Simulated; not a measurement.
# YBRh3: trial inputs, part 2 of 2

Aim: change settings of a sound input for YBRh3 at random, sound and unsound, see how each run ends, and step back from each failure until it runs.

DFT PBE, scalar-relativistic, plane waves, PAW for the reference; the trials change it, as their inputs show. Earlier steps stand in the parts before.

These settings were drawn at random to show what each does; none of the numbers is a converged property of the crystal.

The input of step 2, to which the differences refer:

```yaml
crystal:
  lattice:
    - [4.1641, 0.0, 0.0]
    - [0.0, 4.1641, 0.0]
    - [0.0, 0.0, 4.1641]
  atoms:
    - { symbol: "Y", position: [0.0, 0.0, 0.0] }
    - { symbol: B, position: [0.5, 0.5, 0.5] }
    - { symbol: Rh, position: [0.0, 0.5, 0.5] }
    - { symbol: Rh, position: [0.5, 0.0, 0.5] }
    - { symbol: Rh, position: [0.5, 0.5, 0.0] }
basis:
  ecutwfc: 420
kpoints:
  mp_grid: { grid: [4, 4, 4] }
hamiltonian:
  xc: pbe
scf:
  occupations: { method: gaussian, width: 0.1 }
output:
  forces: true
  stress: true
  eigenvalues: true
```

## (8) Trial 4

input.yaml, as its differences from that of step 2:

```diff
@@ -14,3 +14,3 @@
 kpoints:
-  mp_grid: { grid: [4, 4, 4] }
+  mp_grid: { grid: [4, 3, 2] }
 hamiltonian:
```

Command:

```console
> dft run input.yaml --threads 1 --pin off --max-ram 1331MiB --backend cpu --events-out ev --progress --plain --runs-dir out
```

The log of the run (excerpt; [...] marks lines left out):

```text
Warning: crystal.symmetry: narrowed to the stabiliser of the k-point mesh — unitary ops 48 → 8; excluded 40 operations that carry a point of the 4×3×2 mesh (shift [0, 0, 0]) off the mesh (the run samples exactly the mesh kpoints.mp_grid names, as under crystal.symmetry.detect: false, and [...]
Warning: RAYON_NUM_THREADS=1 ignored (pool sized by the plan → 1); use --threads N
[...]
Pseudopotentials: kind: paw
Pseudopotential: Y, paw, valence charge 11, recommended cutoff 420 eV (normal), Y.paw
Pseudopotential: B, paw, valence charge 3, recommended cutoff 420 eV (normal), B.paw
Pseudopotential: Rh, paw, valence charge 17, recommended cutoff 420 eV (normal), Rh.paw
Functional definition: PBE
[...]
Crystal: 5 atoms, lattice volume = 72.204 Å³
Basis set: ecut = 420 eV, 1365 PW (Γ), exchange–correlation on 60×60×60 points (8 copies of the dense FFT grid, shifted against one another)
Bands: 39, of which v1, the nominal top of the filled ones, is band 33 counted from 1 (32 counted from 0)
Symmetry: 8 space group operations
k-points: 12 of 24
[...]
SCF iter   1: F=—  HF=-23217.050189 eV  |F-HF|=—  |Δ(HF+E_count)|=         —  Δρ=9.87e-3  dr2=5.37e-2  ethr=1.77e-3  ⟨swp⟩=5.3  Hψ=1641  notcnv=0
[...]
SCF iter   7: F=-23217.041774 eV  HF=-23217.041774 eV  |F-HF|=2.92e-9  |Δ(HF+E_count)|=   1.49e-8  Δρ=3.38e-6  dr2=6.86e-9  ethr=1.54e-10  ⟨swp⟩=7.1  Hψ=1659  notcnv=0
[...]
SCF converged after 7 iterations
Free energy (F): -23217.041774 eV
[...]
E sigma→0 (E₀):  -23217.034557 eV
Entropy (-TS):   -0.014433 eV (-2.887 meV/atom)
Fermi energy:    17.662535 eV
[...]
--- Forces (eV/Å), atoms counted from 1 ---
  atom   1  Y      0.00000000     0.00000000     0.00000000
  atom   2  B      0.00000000     0.00000000     0.00000000
  atom   3  Rh     0.00000000     0.00000000     0.00000000
  atom   4  Rh     0.00000000     0.00000000     0.00000000
  atom   5  Rh     0.00000000     0.00000000     0.00000000
[...]
--- Stress (GPa, compression-positive) ---
        4.819400       0.000000       0.000000
        0.000000       4.695362       0.000000
        0.000000       0.000000       5.236372
  P = ⅓ Tr σ = 4.9170 GPa (49.170 kbar)
--- Band table (eV; the first three rows and the last of 12) ---
[...]
```

Wall time 2.5 s (1 thread of an x86-64 CPU, shared host); peak memory 0.41 GiB.

The run converges in 7 SCF iterations on 12 irreducible k-points: energy 26.5 meV per atom above the reference, pressure 4.92 GPa, no gap on the mesh. It warns that the mesh lowers the symmetry.

## (9) Trial 5

input.yaml, as its differences from that of step 2:

```diff
@@ -12,9 +12,13 @@
 basis:
-  ecutwfc: 420
+  ecutwfc: "12 Ha"
+  ecutrho_ratio: 12
 kpoints:
-  mp_grid: { grid: [4, 4, 4] }
+  mp_grid: { kspacing: 0.35 }
 hamiltonian:
-  xc: pbe
+  xc: pbesol
 scf:
   occupations: { method: gaussian, width: 0.1 }
+  mixing: { beta: 0.077, ndim: 3, preconditioner: ldos }
+  convergence: { dr2_threshold: "1e-5 eV" }
+  max_iter: 63
 output:
```

Command:

```console
> dft run input.yaml --threads 1 --pin off --max-ram 1331MiB --backend cpu --events-out ev --progress --plain --runs-dir out
```

The log of the run (excerpt; [...] marks lines left out):

```text
Warning: basis.ecutwfc = 326.536634951856 eV is below the records' recommended 420 eV, and the density's cutoff is lower with it unless basis.ecutrho_ratio is high enough to keep the records' density cutoff: compare with a run at a higher cutoff
Warning: scf.convergence.dr2_threshold = 1e-5 eV is looser than this run's default, which is 1e-7 eV or tighter. The error in the forces grows as the threshold's square root, so leave the key out unless less accurate forces are enough
Warning: output.stress: scf.convergence.dr2_threshold = 1e-5 eV is looser than the 5e-10 eV advised for a printed stress (1e-10 eV for each atom of the cell: 5). What an SCF threshold leaves in a stress goes as its square root, and in the free energy as the threshold itself, and one [...]
Warning: RAYON_NUM_THREADS=1 ignored (pool sized by the plan → 1); use --threads N
[...]
Pseudopotentials: kind: paw
Pseudopotential: Y, paw, valence charge 11, recommended cutoff 420 eV (normal), Y.paw
Pseudopotential: B, paw, valence charge 3, recommended cutoff 420 eV (normal), B.paw
Pseudopotential: Rh, paw, valence charge 17, recommended cutoff 420 eV (normal), Rh.paw
Functional definition: PBEsol
[...]
Crystal: 5 atoms, lattice volume = 72.204 Å³
Basis set: ecut = 326.536634951856 eV, 949 PW (Γ), exchange–correlation on 90×90×90 points (8 copies of the dense FFT grid, shifted against one another)
Bands: 39, of which v1, the nominal top of the filled ones, is band 33 counted from 1 (32 counted from 0)
Symmetry: 48 space group operations
Space group: Pm-3m (ITA 221), of the structure as read, at distance tolerance 4.2e-5 Å
k-points: 10 of 125
[...]
SCF iter   1: F=—  HF=-22967.716641 eV  |F-HF|=—  |Δ(HF+E_count)|=         —  Δρ=8.61e-3  dr2=4.68e-2  ethr=1.77e-3  ⟨swp⟩=5.1  Hψ=1275  notcnv=0
[...]
SCF iter   6: F=-22967.708055 eV  HF=-22967.708052 eV  |F-HF|=2.90e-6  |Δ(HF+E_count)|=   2.07e-5  Δρ=1.86e-4  dr2=5.36e-6  ethr=1.54e-8  ⟨swp⟩=7.4  Hψ=1461  notcnv=0
[...]
SCF converged after 6 iterations
Free energy (F): -22967.708055 eV
[...]
E sigma→0 (E₀):  -22967.698592 eV
Entropy (-TS):   -0.018926 eV (-3.785 meV/atom)
Fermi energy:    17.494495 eV
[...]
--- Forces (eV/Å), atoms counted from 1 ---
  atom   1  Y      0.00000000    -0.00000000     0.00000000
  atom   2  B     -0.00000000     0.00000000     0.00000000
  atom   3  Rh     0.00000000     0.00000000    -0.00000000
  atom   4  Rh     0.00000000    -0.00000000     0.00000000
  atom   5  Rh     0.00000000    -0.00000000     0.00000000
[...]
--- Stress (GPa, compression-positive) ---
       -2.058478       0.000000      -0.000000
        0.000000      -2.058478       0.000000
        0.000000       0.000000      -2.058478
  P = ⅓ Tr σ = -2.0585 GPa (-20.585 kbar)
--- Band table (eV; the first three rows and the last of 10) ---
[...]
```

It took 2.2 s on 1 thread of an x86-64 CPU, shared host; peak memory 0.46 GiB.

The run converges in 6 SCF iterations on 10 irreducible k-points: pressure -2.06 GPa, no gap on the mesh. It warns that the cutoff lies under the recommended one; that the SCF threshold is loose for the forces; that the typed SCF threshold is loose for the stress.

## (10) Trial 6

input.yaml, as its differences from that of step 2:

```diff
@@ -12,3 +12,3 @@
 basis:
-  ecutwfc: 420
+  ecutwfc: 340
 kpoints:
@@ -18,3 +18,4 @@
 scf:
-  occupations: { method: gaussian, width: 0.1 }
+  occupations: { method: tetrahedron }
+  convergence: { dr2_threshold: "1e-4 eV" }
 output:
@@ -22,2 +23,2 @@
   stress: true
-  eigenvalues: true
+  eigenvalues: false
```

Command:

```console
> dft run input.yaml --threads 1 --pin off --max-ram 1331MiB --backend cpu --events-out ev --progress --plain --runs-dir out
```

The log of the run (excerpt; [...] marks lines left out):

```text
Warning: output.forces, output.stress, relax.cell or npt_langevin: where a Kohn–Sham band that disperses or a degenerate level is filled in part under the method tetrahedron, the forces or the stress that this run publishes need not agree with its energy (scf.occupations.method in the [...]
Warning: basis.ecutwfc = 340 eV is below the records' recommended 420 eV, and the density's cutoff is lower with it unless basis.ecutrho_ratio is high enough to keep the records' density cutoff: compare with a run at a higher cutoff
Warning: scf.convergence.dr2_threshold = 1e-4 eV is looser than this run's default, which is 1e-7 eV or tighter. The error in the forces grows as the threshold's square root, so leave the key out unless less accurate forces are enough
Warning: output.stress: scf.convergence.dr2_threshold = 1e-4 eV is looser than the 5e-10 eV advised for a printed stress (1e-10 eV for each atom of the cell: 5). What an SCF threshold leaves in a stress goes as its square root, and in the free energy as the threshold itself, and one [...]
settings of this run that can trade accuracy for cost: output.eigenvalues: false. Do not mix this run's numbers with those of runs without the same settings; the input reference describes each key
Warning: RAYON_NUM_THREADS=1 ignored (pool sized by the plan → 1); use --threads N
[...]
Symmetry: 48 space group operations
Space group: Pm-3m (ITA 221), of the structure as read, at distance tolerance 4.2e-5 Å
k-points: 10 of 64
[...]
SCF iter   1: F=—  HF=-23217.068184 eV  |F-HF|=—  |Δ(HF+E_count)|=         —  Δρ=6.29e-3  dr2=2.94e-2  ethr=1.77e-3  ⟨swp⟩=6.0  Hψ=1308  notcnv=0
[...]
SCF iter   4: F=-23217.066953 eV  HF=-23217.066956 eV  |F-HF|=2.94e-6  |Δ(HF+E_count)|=   2.91e-5  Δρ=1.46e-4  dr2=1.68e-5  ethr=1.54e-7  ⟨swp⟩=2.7  Hψ=1438  notcnv=0
[...]
SCF converged after 4 iterations
Stability not checked: this state was not tested for a lower state beside it, because cold or Methfessel-Paxton smearing, or corrected tetrahedra, fill the levels in a way that the test cannot read (fill_not_monotonic; see scf.lower_state_search)
Free energy (F): -23217.066953 eV
[...]
E sigma→0 (E₀):  -23217.066953 eV
Entropy (-TS):   -0.004839 eV (-0.968 meV/atom)
Fermi energy:    17.671382 eV
[...]
--- Forces (eV/Å), atoms counted from 1 ---
  atom   1  Y      0.00000000    -0.00000000    -0.00000000
  atom   2  B     -0.00000000     0.00000000    -0.00000000
  atom   3  Rh     0.00000000    -0.00000000     0.00000000
  atom   4  Rh     0.00000000    -0.00000000     0.00000000
  atom   5  Rh     0.00000000     0.00000000     0.00000000
[...]
--- Stress (GPa, compression-positive) ---
        4.966431       0.000000       0.000000
       -0.000000       4.966431      -0.000000
        0.000000       0.000000       4.966431
  P = ⅓ Tr σ = 4.9664 GPa (49.664 kbar)
settings of this run that can trade accuracy for cost: output.eigenvalues: false. Do not mix this run's numbers with those of runs without the same settings; the input reference describes each key
```

It took 1.2 s on 1 thread of an x86-64 CPU, shared host; peak memory 0.37 GiB.

The run converges in 4 SCF iterations on 10 irreducible k-points: energy 20.0 meV per atom above the reference, pressure 4.97 GPa. It warns that the cutoff lies under the recommended one; that the SCF threshold is loose for the forces; that forces and stress under tetrahedra may miss the energy's slope; that the typed SCF threshold is loose for the stress.

## (11) The trials side by side

The summary covers parts 1 to 2.

```
trial                                                                                             keys drawn  first outcome                  set back  last run, energy against the reference (per atom)  its CPU time
    1                                                                               the task, the functional        refused  the functional, the task                                                n/a   under 0.1 s
    2                                                                the wavefunction cutoff, the functional        refused   the wavefunction cutoff                                                n/a         2.6 s
    3                                                                        the k-points, the spin settings      converged                      none                                                n/a         5.3 s
    4                                                                                           the k-points      converged                      none                                           26.5 meV         2.5 s
    5  the wavefunction cutoff, the SCF limits, the k-points, the mixing, the density cutoff, the functional      converged                      none                                                n/a         2.2 s
    6                            the wavefunction cutoff, the SCF limits, the occupations, the outputs asked      converged                      none                                           20.0 meV         1.2 s
```

Of the 6 drawn inputs in this table 4 converged at once. Energies (at zero smearing) are compared only where functional, U, dispersion, potentials, charge, fields and number of atoms are the reference's. These settings were drawn at random to show what each does; none of the numbers is a converged property of the crystal.
